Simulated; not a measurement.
# ZnSnS3: what a guessed cell relaxes into, part 2 of 4

The task: take a trial cell of ZnSnS3 to zero force and stress.

DFT PBE, scalar-relativistic, plane waves, PAW.

## (4) Variant: pseudopotentials.kind nc, pseudopotentials.accuracy standard, occupations.width 0.01, ecutwfc left out

input.yaml

```yaml
crystal:
  lattice:
    - [4.97797243, 0.0, 0.0]
    - [0.0, 4.97797243, 0.0]
    - [0.0, 0.0, 4.97797243]
  atoms:
    - { symbol: Zn, position: [0.0, 0.0, 0.0] }
    - { symbol: Sn, position: [0.5, 0.5, 0.5] }
    - { symbol: S, position: [0.5, 0.0, 0.5] }
    - { symbol: S, position: [0.5, 0.5, 0.0] }
    - { symbol: S, position: [0.0, 0.5, 0.5] }
kpoints:
  mp_grid: { grid: [8, 8, 8] }
hamiltonian:
  xc: pbe
  pseudopotentials: { kind: nc, accuracy: standard }
scf:
  occupations: { method: gaussian, width: 0.01 }
output:
  forces: true
  eigenvalues: true
  stress: true
relax:
  adjacent_minimum: "off"
  f_tol: 0.01
  max_steps: 80
  cell: { stress_tol: 0.05 }
```

Run with:

```console
> dft run input.yaml --threads 1 --pin off --max-ram 2048MiB --backend cpu --events-out ev --progress --plain --runs-dir out
```

The log of the run:

```text
Warning: RAYON_NUM_THREADS=1 ignored (pool sized by the plan → 1); use --threads N
Engine: dft, aarch64-unknown-linux-gnu
Pseudopotentials: kind: nc
Pseudopotential: Zn, nc, valence charge 20, recommended cutoff 1142.878222 eV (normal), Zn.nc.paw (PseudoDojo's, or run here from an input of PseudoDojo's; its table is named by hamiltonian.pseudopotentials.accuracy)
Pseudopotential: Sn, nc, valence charge 14, recommended cutoff 979.609905 eV (normal), Sn.nc.paw (PseudoDojo's, or run here from an input of PseudoDojo's; its table is named by hamiltonian.pseudopotentials.accuracy)
Pseudopotential: S, nc, valence charge 6, recommended cutoff 770 eV (normal), S.nc.paw (PseudoDojo's, or run here from an input of PseudoDojo's; its table is named by hamiltonian.pseudopotentials.accuracy)
Functional definition: PBE
  parameter kappa = 0.804
  parameter beta = 0.06672455060314922
  exchange = pbe_x(kappa = kappa, mu = beta*pi^2/3)
  correlation = pbe_c(beta = beta)
Crystal: 5 atoms, lattice volume = 123.355 Å³
Basis set: ecut = 1142.878222 eV, 10827 PW (Γ), exchange–correlation on 120×120×120 points (8 copies of the dense FFT grid, shifted against one another)
Bands: 32, of which v1, the nominal top of the filled ones, is band 26 counted from 1 (25 counted from 0)
Symmetry: 48 space group operations
Space group: Pm-3m (ITA 221), of the structure as read, at distance tolerance 5.0e-5 Å
k-points: 35 of 512
Non-local potential: Zn, projectors of the file, l = 0: 2, l = 1: 2, l = 2: 2
Non-local potential: Sn, projectors of the file, l = 0: 2, l = 1: 2, l = 2: 2, l = 3: 2
Non-local potential: S, projectors of the file, l = 0: 2, l = 1: 2, l = 2: 2
Initial density: superposition of atomic densities (chi_scale 0.1, normalization cell), built separately for each of the 2 bonded fragments (scf.initial_density.interfragment_charge_transfer: auto; true builds it for the cell as a whole; a typed value also counts as a typed key of the start: scf.initial_density.chi_scale says what that changes, if anything)
Initial wavefunctions: pseudopotential atomic-orbital guess
Functional: x = pbe(κ = 0.804, μ = 0.2195149727645171), c = pbe(β = 0.06672455060314922)
SCF iter   1: F=—  HF=-8731.135027 eV  |F-HF|=—  |Δ(HF+E_count)|=         —  Δρ=4.15e-2  dr2=6.12e0  ethr=3.10e-3  ⟨swp⟩=8.7  Hψ=5564  notcnv=0
preconditioner: auto → Resta (q_TF=auto, 2.362 Å⁻¹)  ε∞=4.0  [insulator: Δε(μ)=0.044 eV  Ē_g=12.725 eV  σ=0.010 eV  W_gap=0.96  n_scr=26 (ndim 8)  ℏωp=22.2 eV  f_vac=0.008  D(μ)=1.22/eV (n_scr^D=6)  ε∞_Penn≈4.0]
SCF iter   2: F=—  HF=-8729.646501 eV  |F-HF|=—  |Δ(HF+E_count)|=    1.49e0  Δρ=1.54e-2  dr2=4.43e-1  ethr=3.10e-3  ⟨swp⟩=3.8  Hψ=2176  notcnv=0  defer=53
SCF iter   3: F=—  HF=-8729.563247 eV  |F-HF|=—  |Δ(HF+E_count)|=   8.33e-2  Δρ=5.17e-3  dr2=2.60e-2  ethr=8.52e-4  ⟨swp⟩=2.9  Hψ=1645  notcnv=0  defer=50
SCF iter   4: F=—  HF=-8729.565151 eV  |F-HF|=—  |Δ(HF+E_count)|=   1.90e-3  Δρ=1.36e-3  dr2=4.12e-3  ethr=5.00e-5  ⟨swp⟩=3.1  Hψ=1762  notcnv=0  defer=52
SCF iter   5: F=—  HF=-8729.565771 eV  |F-HF|=—  |Δ(HF+E_count)|=   6.20e-4  Δρ=7.72e-4  dr2=1.66e-3  ethr=7.93e-6  ⟨swp⟩=3.3  Hψ=1830  notcnv=0  defer=52
SCF iter   6: F=—  HF=-8729.565472 eV  |F-HF|=—  |Δ(HF+E_count)|=   3.00e-4  Δρ=2.90e-4  dr2=2.43e-4  ethr=3.20e-6  ⟨swp⟩=1.1  Hψ=1074  notcnv=0  defer=52
SCF iter   7: F=—  HF=-8729.565422 eV  |F-HF|=—  |Δ(HF+E_count)|=   4.94e-5  Δρ=9.67e-5  dr2=2.55e-5  ethr=4.67e-7  ⟨swp⟩=2.3  Hψ=1309  notcnv=0  defer=52
SCF iter   8: F=—  HF=-8729.565276 eV  |F-HF|=—  |Δ(HF+E_count)|=   1.46e-4  Δρ=4.93e-5  dr2=7.04e-6  ethr=4.91e-8  ⟨swp⟩=1.3  Hψ=1122  notcnv=0  defer=52
SCF iter   9: F=—  HF=-8729.565275 eV  |F-HF|=—  |Δ(HF+E_count)|=   1.06e-6  Δρ=9.13e-6  dr2=1.65e-7  ethr=1.35e-8  ⟨swp⟩=1.9  Hψ=1168  notcnv=0  defer=52
SCF iter  10: F=-8729.565275 eV  HF=-8729.565275 eV  |F-HF|=3.72e-8  |Δ(HF+E_count)|=   2.88e-9  Δρ=4.53e-6  dr2=4.56e-8  ethr=1.92e-10  ⟨swp⟩=14.7  Hψ=5467  notcnv=0
SCF 1 converged in 10 iterations: F = -8729.565275 eV  dr2 = 4.56e-8
relax step   1: F+E_penalty+E_count = -8729.56527521 eV  Δ(F+E_penalty+E_count) = +0.000e0 eV  max|allowed force component| = 4.956e-28 eV/Å  Δτ_max = 0.0000 Å  P = +0.643 GPa  Ω = 123.355 Å³  (10 SCF iters, dr2 threshold 1.00e-7 eV, accepted)
Crystal: 5 atoms, lattice volume = 124.721 Å³
Basis set: ecut = 1142.878222 eV, 11019 PW (Γ), exchange–correlation on 120×120×120 points (8 copies of the dense FFT grid, shifted against one another)
Initial density: handed on by an earlier stage of this run
Initial wavefunctions: those handed on with the density
iter 1 solved again at ethr=9.56e-7 eV; its pass at ethr=3.10e-3 eV (dr2=4.97e-4 eV) is discarded
SCF iter   1: F=—  HF=-8729.568551 eV  |F-HF|=—  |Δ(HF+E_count)|=         —  Δρ=5.74e-4  dr2=4.80e-4  ethr=9.56e-7  ⟨swp⟩=3.3  Hψ=6962  notcnv=0
preconditioner: auto → LDOS  [insulator: Δε(μ)=0.019 eV  Ē_g=12.658 eV  σ=0.010 eV  W_gap=0.61  n_scr=26 (ndim 8)  ℏωp=22.1 eV  f_vac=0.011  D(μ)=5.41/eV (n_scr^D=32)  ε∞_Penn≈4.0  β→1.0]
SCF iter   2: F=—  HF=-8729.568416 eV  |F-HF|=—  |Δ(HF+E_count)|=   1.35e-4  Δρ=2.12e-4  dr2=9.12e-5  ethr=9.23e-7  ⟨swp⟩=2.1  Hψ=1585  notcnv=0
SCF iter   3: F=—  HF=-8729.568404 eV  |F-HF|=—  |Δ(HF+E_count)|=   1.25e-5  Δρ=8.45e-5  dr2=1.37e-5  ethr=1.75e-7  ⟨swp⟩=2.2  Hψ=1475  notcnv=0
SCF iter   4: F=—  HF=-8729.568402 eV  |F-HF|=—  |Δ(HF+E_count)|=   1.61e-6  Δρ=3.01e-5  dr2=3.48e-6  ethr=2.64e-8  ⟨swp⟩=2.4  Hψ=1807  notcnv=0
SCF iter   5: F=—  HF=-8729.568401 eV  |F-HF|=—  |Δ(HF+E_count)|=   6.27e-7  Δρ=1.32e-5  dr2=7.55e-7  ethr=6.69e-9  ⟨swp⟩=1.3  Hψ=1142  notcnv=0
SCF iter   6: F=-8729.568401 eV  HF=-8729.568401 eV  |F-HF|=3.77e-8  |Δ(HF+E_count)|=   1.89e-7  Δρ=4.79e-6  dr2=5.33e-8  ethr=9.62e-10  ⟨swp⟩=7.0  Hψ=4599  notcnv=0
SCF 2 converged in 6 iterations: F = -8729.568401 eV  dr2 = 5.33e-8
relax step   2: F+E_penalty+E_count = -8729.56840124 eV  Δ(F+E_penalty+E_count) = -3.126e-3 eV  max|allowed force component| = 6.858e-29 eV/Å  Δτ_max = 0.0000 Å  P = +0.104 GPa  Ω = 124.721 Å³  energy of the carried Pulay correction = -3.822e-5 eV  (6 SCF iters, dr2 threshold 5.00e-7 eV, accepted)
Crystal: 5 atoms, lattice volume = 124.987 Å³
iter 1 solved again at ethr=9.53e-8 eV; its pass at ethr=3.10e-3 eV (dr2=4.95e-5 eV) is discarded
SCF iter   1: F=—  HF=-8729.568657 eV  |F-HF|=—  |Δ(HF+E_count)|=         —  Δρ=1.04e-4  dr2=1.31e-5  ethr=9.53e-8  ⟨swp⟩=3.9  Hψ=6652  notcnv=0
preconditioner: auto → LDOS  [insulator: Δε(μ)=0.017 eV  Ē_g=12.651 eV  σ=0.010 eV  W_gap=0.59  n_scr=26 (ndim 8)  ℏωp=22.0 eV  f_vac=0.011  D(μ)=5.70/eV (n_scr^D=56)  ε∞_Penn≈4.0  β→1.0]
SCF iter   2: F=—  HF=-8729.568481 eV  |F-HF|=—  |Δ(HF+E_count)|=   1.76e-4  Δρ=3.75e-5  dr2=1.96e-6  ethr=2.52e-8  ⟨swp⟩=2.1  Hψ=1588  notcnv=0
SCF iter   3: F=—  HF=-8729.568481 eV  |F-HF|=—  |Δ(HF+E_count)|=   1.31e-7  Δρ=1.30e-5  dr2=3.00e-7  ethr=3.77e-9  ⟨swp⟩=2.4  Hψ=1590  notcnv=0
SCF iter   4: F=—  HF=-8729.568481 eV  |F-HF|=—  |Δ(HF+E_count)|=   3.57e-8  Δρ=4.44e-6  dr2=7.55e-8  ethr=5.78e-10  ⟨swp⟩=2.5  Hψ=1712  notcnv=0
SCF iter   5: F=-8729.568481 eV  HF=-8729.568481 eV  |F-HF|=1.20e-8  |Δ(HF+E_count)|=   1.43e-8  Δρ=1.93e-6  dr2=1.49e-8  ethr=5.18e-11  ⟨swp⟩=5.0  Hψ=3819  notcnv=0
SCF 3 converged in 5 iterations: F = -8729.568481 eV  dr2 = 1.49e-8
relax step   3: F+E_penalty+E_count = -8729.56848071 eV  Δ(F+E_penalty+E_count) = -7.947e-5 eV  max|allowed force component| = 3.888e-28 eV/Å  Δτ_max = 0.0000 Å  P = +0.001 GPa  Ω = 124.987 Å³  energy of the carried Pulay correction = -4.563e-5 eV  (5 SCF iters, dr2 threshold 2.69e-8 eV, accepted)
Initial wavefunctions: pseudopotential atomic-orbital guess (no wavefunctions were taken with the density)
iter 1 solved again at ethr=6.96e-7 eV; its pass at ethr=3.10e-3 eV (dr2=3.62e-4 eV) is discarded
SCF iter   1: F=—  HF=-8729.568678 eV  |F-HF|=—  |Δ(HF+E_count)|=         —  Δρ=9.82e-6  dr2=2.64e-8  ethr=6.96e-7  ⟨swp⟩=4.1  Hψ=8982  notcnv=0
eigensolver tolerance schedule: the retry pair's looser diagonalisation over-reported the residual by 13708.03 of it (diagonalisation noise at an unbounded share of the residual, at the tolerance the schedule requests for it); recorded, not acted on — ethr = c·dr2/N_el stays at c = 1.0e-1
preconditioner: auto → LDOS  [insulator: Δε(μ)=0.017 eV  Ē_g=12.651 eV  σ=0.010 eV  W_gap=0.59  n_scr=26 (ndim 8)  ℏωp=22.0 eV  f_vac=0.011  D(μ)=5.78/eV (n_scr^D=56)  ε∞_Penn≈4.0  β→1.0]
SCF iter   2: F=—  HF=-8729.568530 eV  |F-HF|=—  |Δ(HF+E_count)|=   1.48e-4  Δρ=3.00e-6  dr2=1.06e-8  ethr=5.08e-11  ⟨swp⟩=4.0  Hψ=2798  notcnv=0
SCF iter   3: F=—  HF=-8729.568530 eV  |F-HF|=—  |Δ(HF+E_count)|=   1.47e-9  Δρ=1.11e-6  dr2=5.27e-9  ethr=2.04e-11  ⟨swp⟩=2.0  Hψ=1295  notcnv=0
SCF iter   4: F=—  HF=-8729.568530 eV  |F-HF|=—  |Δ(HF+E_count)|=  9.91e-10  Δρ=5.91e-7  dr2=1.35e-9  ethr=1.01e-11  ⟨swp⟩=1.2  Hψ=1128  notcnv=0
SCF iter   5: F=—  HF=-8729.568530 eV  |F-HF|=—  |Δ(HF+E_count)|=  3.15e-10  Δρ=2.07e-7  dr2=5.39e-11  ethr=2.59e-12  ⟨swp⟩=2.3  Hψ=1440  notcnv=0
SCF iter   6: F=-8729.568530 eV  HF=-8729.568530 eV  |F-HF|=7.28e-12  |Δ(HF+E_count)|=  3.64e-12  Δρ=4.46e-8  dr2=1.10e-12  ethr=1.00e-12  ⟨swp⟩=5.4  Hψ=4111  notcnv=0
SCF 4 converged in 6 iterations: F = -8729.568530 eV  dr2 = 1.10e-12
relax step   4: F+E_penalty+E_count = -8729.56852998 eV  Δ(F+E_penalty+E_count) = -4.927e-5 eV  max|allowed force component| = 6.460e-28 eV/Å  Δτ_max = 0.0000 Å  P = +0.002 GPa  Ω = 124.987 Å³  stress off target by 1.96e-3 GPa  SCF on the basis re-selected at this cell (its energy is not comparable with the rows above)  (6 SCF iters)
basis re-selected at this cell: Δ(F+E_penalty+E_count) = -4.927e-5 eV, ΔP = +0.001 GPa vs the last step (what re-selecting the basis moved, of the pressure what is left beyond the Pulay correction that the steps carried, after the strain that the cell walked since its last selection, with what the two solves' SCF thresholds leave and, on support functions, any second-order correction that the steps lacked; it is no measure of the basis error at this ecutwfc). This SCF's stress stands 1.96e-3 GPa from its target on what of the cell is left free (relax.cell.stress_tol is 5.00e-2 GPa) and its largest allowed force component is 6.46e-28 eV/Å (relax.f_tol is 1.00e-2 eV/Å): within both
SCF converged after 6 iterations
Free energy (F): -8729.568530 eV
Harris-Foulkes:  -8729.568530 eV  (|F-HF|=7.28e-12)
Internal energy: -8729.568241 eV  (E = F + TS)
E sigma→0 (E₀):  -8729.568385 eV
Entropy (-TS):   -0.000289 eV (-0.058 meV/atom)
Fermi energy:    5.308353 eV
--- Per-component energies (eV) ---
  E_band       = -841.412685
  E_kinetic    = 4113.800176
  E_local      = -8055.153142  (includes V_loc(G=0)·N_el)
  E_nonlocal   = -2264.493172
  E_hartree    = 3319.415378
  E_xc         = -1465.307222
  E_vxc        = -1274.397283  (∫ρ·V_xc dr)
  E_ewald      = -4377.830260
  E_smearing   = -0.000289  (= −TS)
  E_closure    = -0.000000  (closes the sum)
  Σ components = -8729.568530   (vs F -8729.568530, Δ=0.00e0)
--- Forces (eV/Å), atoms counted from 1 ---
  atom   1  Zn     0.00000000    -0.00000000     0.00000000
  atom   2  Sn     0.00000000     0.00000000     0.00000000
  atom   3  S     -0.00000000    -0.00000000    -0.00000000
  atom   4  S     -0.00000000     0.00000000     0.00000000
  atom   5  S     -0.00000000     0.00000000     0.00000000
  max |Σ_I F_I| component: 8.09e-28 eV/Å
--- Stress (GPa, compression-positive) ---
        0.001964      -0.000000      -0.000000
       -0.000000       0.001964      -0.000000
       -0.000000      -0.000000       0.001964
  P = ⅓ Tr σ = 0.0020 GPa (0.020 kbar)
--- Band table (eV; the first three rows and the last of 35) ---
  k-point 0: bands = ["-120.1072", "-74.2587", "-74.2587", "-74.2587", "-16.0899", "-16.0899", "-15.9377", "-15.9377", "-15.9377", "-8.1021", "-5.5139", "-5.5139", "-0.9577", "-0.9577", "-0.9577", "-0.9554", "-0.9554", "0.4806", "0.4806", "0.4806", "2.2599", "4.3462", "4.6533", "4.6533", "4.6533", "4.6922", "4.6922", "4.6922", "11.6392", "11.6392", "11.6392", "11.8022"]
  k-point 1: bands = ["-120.1072", "-74.2587", "-74.2587", "-74.2587", "-16.0899", "-16.0866", "-15.9379", "-15.9379", "-15.9377", "-8.0476", "-5.6373", "-5.5108", "-0.9608", "-0.9608", "-0.9576", "-0.9576", "-0.9549", "0.2948", "0.5178", "0.5178", "2.7121", "3.7597", "4.5671", "4.5671", "4.6421", "4.6914", "4.6914", "5.3646", "11.0632", "11.3352", "11.3352", "11.6940"]
  k-point 2: bands = ["-120.1072", "-74.2587", "-74.2587", "-74.2587", "-16.0898", "-16.0786", "-15.9383", "-15.9383", "-15.9376", "-7.8924", "-5.9542", "-5.5033", "-0.9681", "-0.9681", "-0.9629", "-0.9574", "-0.9532", "0.0562", "0.6125", "0.6125", "2.9316", "3.9923", "4.3246", "4.3246", "4.5268", "4.7288", "4.7288", "6.2312", "10.1218", "11.0288", "11.0288", "11.8432"]
  k-point 34: bands = ["-120.1072", "-74.2587", "-74.2587", "-74.2587", "-16.0553", "-16.0553", "-15.9403", "-15.9403", "-15.9403", "-6.4391", "-6.4391", "-6.4391", "-3.7672", "-0.9489", "-0.9489", "-0.9485", "-0.9485", "-0.9485", "2.4712", "2.4712", "2.4712", "4.0252", "4.5046", "4.5046", "5.7995", "5.7995", "5.7995", "8.5629", "8.5629", "8.5629", "11.3698", "11.7331"]
--- Relaxed structure (3 steps of the walk, 3 accepted, 1 SCFs on fresh bases) ---
  F+E_penalty+E_count = -8729.56852998 eV   max|allowed force component| = 6.460e-28 eV/Å   (the final SCF, on the basis selected at the relaxed cell)
  cell:  # Å, volume = 124.9873 Å³
    - [4.999830362306925, -1.9901276092001435e-33, -4.49383653690355e-34]
    - [-1.9901276092001435e-33, 4.999830362306925, 0.0]
    - [-4.49383653690355e-34, 0.0, 4.999830362306925]
  atoms:
    - { symbol: Zn, position: [-1.3299358876722202e-36, -5.037635938578864e-38, 3.324839720787445e-37] }
    - { symbol: Sn, position: [0.49999999999999994, 0.49999999999999994, 0.49999999999999994] }
    - { symbol: S, position: [0.49999999999999994, 3.2744633599884196e-37, 0.49999999999999994] }
    - { symbol: S, position: [0.49999999999999994, 0.49999999999999994, -2.0150543803573842e-38] }
    - { symbol: S, position: [2.8210761290759917e-37, 0.49999999999999994, 0.49999999999999994] }
```

Run time: 1.9 min. Hardware: 1 thread of Arm Neoverse V2, shared host; peak memory 0.77 GiB.

| run | ending | energy change | pressure (GPa) | gap (eV) | force (eV/Å) | cycles | time |
| --- | --- | --- | --- | --- | --- | --- | --- |
| step 3 | converged | - | 0.0 | 0.00 | 0.00 | - | 29 s |
| variant | converged | not comparable | 0.0 | 0.00 | 0.00 | - | 1.9 min |

After a change of potentials the difference of the totals has no physical meaning; the final volume goes from 125.10 to 124.99 Å³. The smearing and cutoff changed too.

## (5) The kicked end on a coarse mesh

The end of the kicked run is made exact in the group found at a tolerance of 0.05 Å and reduced to its primitive cell.

input.yaml

```yaml
crystal:
  lattice:
    - [5.0089072908, 0.0, 0.0]
    - [0.5557087812, 4.9817498419, 0.0]
    - [0.0170742646, 1.3369279166, 9.9108959237]
  atoms:
    - { symbol: Zn, position: [0.0825154377, 0.9499665288, 0.8974662273] }
    - { symbol: Zn, position: [0.0064361296, 0.9312455156, 0.4390924088] }
    - { symbol: Sn, position: [0.4548222139, 0.4834678722, 0.2671517889] }
    - { symbol: Sn, position: [0.541353189, 0.5043191619, 0.7494805143] }
    - { symbol: S, position: [0.3464531006, 0.0004149802, 0.2300212657] }
    - { symbol: S, position: [0.6835641725, 0.9789455946, 0.7768472732] }
    - { symbol: S, position: [0.4537043407, 0.7479863008, 0.5060619121] }
    - { symbol: S, position: [0.4192750796, 0.6225150887, 0.0013260151] }
    - { symbol: S, position: [0.9455171928, 0.4297880698, 0.3779818815] }
    - { symbol: S, position: [0.0663591435, 0.3513508872, 0.754570713] }
basis:
  ecutwfc: 420
kpoints:
  mp_grid: { grid: [4, 4, 2] }
hamiltonian:
  xc: pbe
scf:
  occupations: { method: gaussian, width: 0.1 }
  lower_state_search: "off"
output:
  forces: true
  stress: true
  eigenvalues: true
```

Run with:

```console
> dft run input.yaml --threads 1 --pin off --max-ram 2048MiB --backend cpu --events-out ev --progress --plain --runs-dir out
```

The log of the run, cut to the lines that bear on the results:

```text
[...]
SCF converged after 10 iterations
Free energy (F): -24099.475543 eV
[...]
E sigma→0 (E₀):  -24099.466774 eV
Entropy (-TS):   -0.017539 eV (-1.754 meV/atom)
Fermi energy:    5.514446 eV
[...]
--- Forces (eV/Å), atoms counted from 1 ---
  atom   1  Zn     0.34625613    -0.28956201     0.22424594
  atom   2  Zn     0.27009619     0.00353680    -0.15053704
  atom   3  Sn    -0.06423975     0.10970803     0.16945103
[...]
  atom   5  S     -0.23296614     0.06897528    -0.28004660
  atom   6  S     -0.06611069    -0.07274017     0.22356816
  atom   7  S     -0.02054648    -0.22764310     0.41265194
  atom   8  S     -0.17063156     0.09361880    -0.24639384
[...]
--- Stress (GPa, compression-positive) ---
       -1.292135       0.642079      -1.138652
        0.642079      -0.077268       1.502787
       -1.138652       1.502787       0.222451
  P = ⅓ Tr σ = -0.3823 GPa (-3.823 kbar)
--- Band table (eV; the first three rows and the last of 20) ---
[...]
```

Wall time 21 s (1 thread of Arm Neoverse V2, shared host); peak memory 0.52 GiB.

The probe gives pressure -0.4 GPa, largest force 0.50 eV/Å, gap on this mesh none (metal). A guess like this is first relaxed loosely on the coarse mesh.

(Part 2 of 4 ends here.)
